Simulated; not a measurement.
# Zr3TiCu2: energies, forces and stress near the listed structure, part 2 of 2

Aim: see how energy, forces, stress and gap of Zr3TiCu2 answer to further strains and shifts, swapped elements. Nothing is relaxed unless a step says so.

DFT PBEsol, scalar-relativistic, plane waves, PAW. Earlier steps stand in the parts before.

**6. One element swapped, cell strained: Ti → Mn, first probe**

What differs from the listed cell: Mn takes all sites of Ti, and lengths are scaled by 0.987 as a first guess of the size; strain xx, yy, zz, yz, xz, xy = +1.0, +1.0, +1.0, +0.0, +0.0, +0.0 %.

File input.yaml:

```yaml
crystal:
  lattice:
    - [3.143474113, 0.0, 0.0]
    - [0.0, 3.143474113, 0.0]
    - [0.0, 0.0, 10.9734531066]
  atoms:
    - { symbol: Zr, position: [0.0, 0.0, 0.65145096] }
    - { symbol: Zr, position: [0.0, 0.0, 0.32936676] }
    - { symbol: Zr, position: [0.5, 0.5, 0.8522118] }
    - { symbol: Mn, position: [0.5, 0.5, 0.15158348], spin: 4.0 }
    - { symbol: Cu, position: [0.0, 0.0, 0.02410903] }
    - { symbol: Cu, position: [0.5, 0.5, 0.49127697] }
basis:
  ecutwfc: 420
kpoints:
  mp_grid: { grid: [6, 6, 2] }
hamiltonian:
  xc: pbesol
scf:
  occupations: { method: gaussian, width: 0.1 }
  lower_state_search: "off"
output:
  forces: true
  stress: true
  eigenvalues: true
  populations: true
magnetization:
  spin_polarized: true
```

The log of the run:

```text
Warning: RAYON_NUM_THREADS=1 ignored (pool sized by the plan → 1); use --threads N
Engine: dft, aarch64-unknown-linux-gnu
Pseudopotentials: kind: paw
Pseudopotential: Zr, paw, valence charge 12, recommended cutoff 420 eV (normal), Zr.paw
Pseudopotential: Mn, paw, valence charge 15, recommended cutoff 420 eV (normal), Mn.paw
Pseudopotential: Cu, paw, valence charge 19, recommended cutoff 420 eV (normal), Cu.paw
Functional definition: PBEsol
  exchange = pbesol_x
  correlation = pbesol_c
Crystal: 6 atoms, lattice volume = 108.433 Å³
Basis set: ecut = 420 eV, 2133 PW (Γ), exchange–correlation on 48×48×150 points (8 copies of the dense FFT grid, shifted against one another)
Bands: 56, of which v1, the nominal top of the filled ones, is band 45 counted from 1 (44 counted from 0)
Symmetry: 8 space group operations
Space group: P4mm (ITA 99), of the structure as read, at distance tolerance 4.8e-5 Å
Magnetic group: BNS 99.163 (UNI 823), of the structure as read, at distance tolerance 4.8e-5 Å
k-points: 20 of 72
Non-local potential: Zr, projectors of the file, l = 0: 3, l = 1: 2, l = 2: 2, l = 3: 2
Non-local potential: Mn, projectors of the file, l = 0: 3, l = 1: 2, l = 2: 3, l = 3: 1
Non-local potential: Cu, projectors of the file, l = 0: 3, l = 1: 2, l = 2: 3, l = 3: 1
PAW form: soft (Blöchl's): semilocal exchange-correlation on the pseudo side does not see the compensation charge
PAW frozen core: Zr, regenerated for the run's functional, and the local potential with it (the file was generated under x = pbe(κ = 0.804, μ = 0.2195149727645171), c = pbe(β = 0.06672455060314922))
PAW frozen core: Mn, regenerated for the run's functional, and the local potential with it (the file was generated under x = pbe(κ = 0.804, μ = 0.2195149727645171), c = pbe(β = 0.06672455060314922))
PAW frozen core: Cu, regenerated for the run's functional, and the local potential with it (the file was generated under x = pbe(κ = 0.804, μ = 0.2195149727645171), c = pbe(β = 0.06672455060314922))
PAW one-centre angular grid: Zr, 590 points (default); XC on 64 Gauss nodes
PAW one-centre angular grid: Mn, 590 points (default); XC on 64 Gauss nodes
PAW one-centre angular grid: Cu, 590 points (default); XC on 64 Gauss nodes
Initial density: superposition of atomic densities (chi_scale 0.1, normalization cell)
Starting moments: Σ|m| = 4 μB on 1 of 6 sites
Initial wavefunctions: pseudopotential atomic-orbital guess
Functional: x = pbesol(κ = 0.804, μ = 0.12345679012345678), c = pbesol(β = 0.046)
SCF iter   1: F=—  HF=-29443.641166 eV  |F-HF|=—  |Δ(HF+E_count)|=         —  Δρ=3.16e-1 (↑2.70e-1 ↓3.16e-1)  dr2=3.50e2  dr2_m=1.98e0  M=2.880 μB ∫|m|=3.388 μB  β_m=0.30  ethr=3.10e-3  ⟨swp⟩=4.7  Hψ=6612  notcnv=0
preconditioner: auto → Kerker (q_TF=auto, 2.640 Å⁻¹)  [metal: Δε(μ)=0.003 eV  Ē_g=3.771 eV  σ=0.100 eV  W_gap=0.02  n_scr=36 (ndim 8)  ℏωp=22.8 eV  f_vac=0.000  D(μ)=12.82/eV (n_scr^D=204)]
spin=Collinear: Kerker preconditioning applied to the charge; magnetization (m = ρ↑ − ρ↓) channel mixes plain (no charge-response kernel on spin).
SCF iter   2: F=—  HF=-29454.988851 eV  |F-HF|=—  |Δ(HF+E_count)|=    1.13e1  Δρ=1.77e-1 (↑1.77e-1 ↓1.55e-1)  dr2=7.88e1  dr2_m=1.35e0  M=3.223 μB ∫|m|=3.554 μB  β_m=0.30  ethr=3.10e-3  ⟨swp⟩=3.6  Hψ=7011  notcnv=0  defer=123
SCF iter   3: F=—  HF=-29434.537155 eV  |F-HF|=—  |Δ(HF+E_count)|=    2.05e1  Δρ=6.93e-2 (↑6.26e-2 ↓6.93e-2)  dr2=1.26e1  dr2_m=8.25e-2  M=3.251 μB ∫|m|=3.960 μB  β_m=0.30  ethr=3.10e-3  ⟨swp⟩=3.8  Hψ=5943  notcnv=0  defer=130
SCF iter   4: F=—  HF=-29432.538038 eV  |F-HF|=—  |Δ(HF+E_count)|=    2.00e0  Δρ=3.39e-2 (↑3.39e-2 ↓3.25e-2)  dr2=3.30e0  dr2_m=4.28e-2  M=3.432 μB ∫|m|=4.113 μB  β_m=0.30  ethr=3.10e-3  ⟨swp⟩=2.4  Hψ=4743  notcnv=0  defer=136
SCF iter   5: F=—  HF=-29432.437947 eV  |F-HF|=—  |Δ(HF+E_count)|=   1.00e-1  Δρ=2.67e-2 (↑2.01e-2 ↓2.67e-2)  dr2=1.89e0  dr2_m=3.82e-2  M=3.404 μB ∫|m|=4.152 μB  β_m=0.30  ethr=3.10e-3  ⟨swp⟩=2.5  Hψ=4736  notcnv=0  defer=140
SCF iter   6: F=—  HF=-29432.155206 eV  |F-HF|=—  |Δ(HF+E_count)|=   2.83e-1  Δρ=9.41e-3 (↑8.01e-3 ↓9.41e-3)  dr2=2.89e-1  dr2_m=1.75e-2  M=3.343 μB ∫|m|=4.157 μB  β_m=0.30  ethr=2.13e-3  ⟨swp⟩=2.1  Hψ=3610  notcnv=0  defer=139
SCF iter   7: F=—  HF=-29432.149028 eV  |F-HF|=—  |Δ(HF+E_count)|=   6.18e-3  Δρ=9.21e-3 (↑8.14e-3 ↓9.21e-3)  dr2=2.30e-1  dr2_m=6.50e-3  M=3.350 μB ∫|m|=4.184 μB  β_m=0.30  ethr=3.25e-4  ⟨swp⟩=2.0  Hψ=3339  notcnv=0  defer=139
Mixer restart at iter 7: flushing history
spin-set hold released at iteration 7 (the charge has settled, or the pull on large starting moments outlasts its swing): the magnetisation degrees of freedom join the quasi-Newton model from the next iteration; the mixer history was flushed
SCF iter   8: F=—  HF=-29432.125059 eV  |F-HF|=—  |Δ(HF+E_count)|=   2.40e-2  Δρ=3.80e-3 (↑2.47e-3 ↓3.80e-3)  dr2=1.47e-2  dr2_m=5.04e-3  M=3.320 μB ∫|m|=4.198 μB  β_m=0.29  ethr=2.58e-4  ⟨swp⟩=2.0  Hψ=3498  notcnv=0  defer=140
SCF iter   9: F=—  HF=-29432.121526 eV  |F-HF|=—  |Δ(HF+E_count)|=   3.53e-3  Δρ=2.60e-3 (↑2.44e-3 ↓2.60e-3)  dr2=1.36e-2  dr2_m=3.69e-3  M=3.301 μB ∫|m|=4.206 μB  β_m=0.46  ethr=1.66e-5  ⟨swp⟩=2.1  Hψ=4091  notcnv=0  defer=140
SCF iter  10: F=—  HF=-29432.124124 eV  |F-HF|=—  |Δ(HF+E_count)|=   2.60e-3  Δρ=2.99e-3 (↑1.46e-3 ↓2.99e-3)  dr2=1.84e-2  dr2_m=1.73e-3  M=3.226 μB ∫|m|=4.217 μB  β_m=0.43  ethr=1.52e-5  ⟨swp⟩=2.0  Hψ=3045  notcnv=0  defer=140
SCF iter  11: F=—  HF=-29432.124780 eV  |F-HF|=—  |Δ(HF+E_count)|=   6.56e-4  Δρ=1.63e-3 (↑1.41e-3 ↓1.63e-3)  dr2=5.51e-3  dr2_m=6.21e-4  M=3.213 μB ∫|m|=4.243 μB  β_m=0.56  ethr=1.52e-5  ⟨swp⟩=2.0  Hψ=2991  notcnv=0  defer=140
SCF iter  12: F=—  HF=-29432.125258 eV  |F-HF|=—  |Δ(HF+E_count)|=   4.77e-4  Δρ=6.26e-4 (↑6.26e-4 ↓4.14e-4)  dr2=9.93e-4  dr2_m=1.20e-4  M=3.176 μB ∫|m|=4.261 μB  β_m=0.54  ethr=6.19e-6  ⟨swp⟩=2.0  Hψ=2716  notcnv=0  defer=140
SCF iter  13: F=—  HF=-29432.125314 eV  |F-HF|=—  |Δ(HF+E_count)|=   5.64e-5  Δρ=3.83e-4 (↑3.83e-4 ↓3.18e-4)  dr2=2.95e-4  dr2_m=4.64e-5  M=3.167 μB ∫|m|=4.268 μB  β_m=0.59  ethr=1.12e-6  ⟨swp⟩=2.0  Hψ=2858  notcnv=0  defer=140
SCF iter  14: F=—  HF=-29432.125404 eV  |F-HF|=—  |Δ(HF+E_count)|=   8.96e-5  Δρ=3.49e-4 (↑3.49e-4 ↓3.44e-4)  dr2=5.08e-4  dr2_m=2.56e-5  M=3.158 μB ∫|m|=4.274 μB  β_m=0.73  ethr=3.31e-7  ⟨swp⟩=2.0  Hψ=2917  notcnv=0  defer=140
Error: SIGTERM received: cancelled by the caller after 14 completed SCF iterations
```

Wall time 50 s (1 thread of an Arm CPU, shared host).

It was stopped at the time limit.

**7. All points side by side**

What follows sums up all 2 parts.

```
step                                  case  energy (meV/atom)  pressure (GPa)  largest force (eV/Å)  gap on the mesh (eV)
                  listed cell, run earlier                  0            -3.5                  0.03                  0.00
   2  a distortion that keeps the symmetry             +195.1            11.7                  4.20                  0.00
```

Energies are counted from the listed cell, with the smearing taken to zero. A gap of 0.00 means none on the mesh at this level.

**Reading.** At the listed geometry the pressure is -3.5 GPa and the largest force 0.03 eV/Å: not this functional's equilibrium. No comparable point lies below the listed cell.
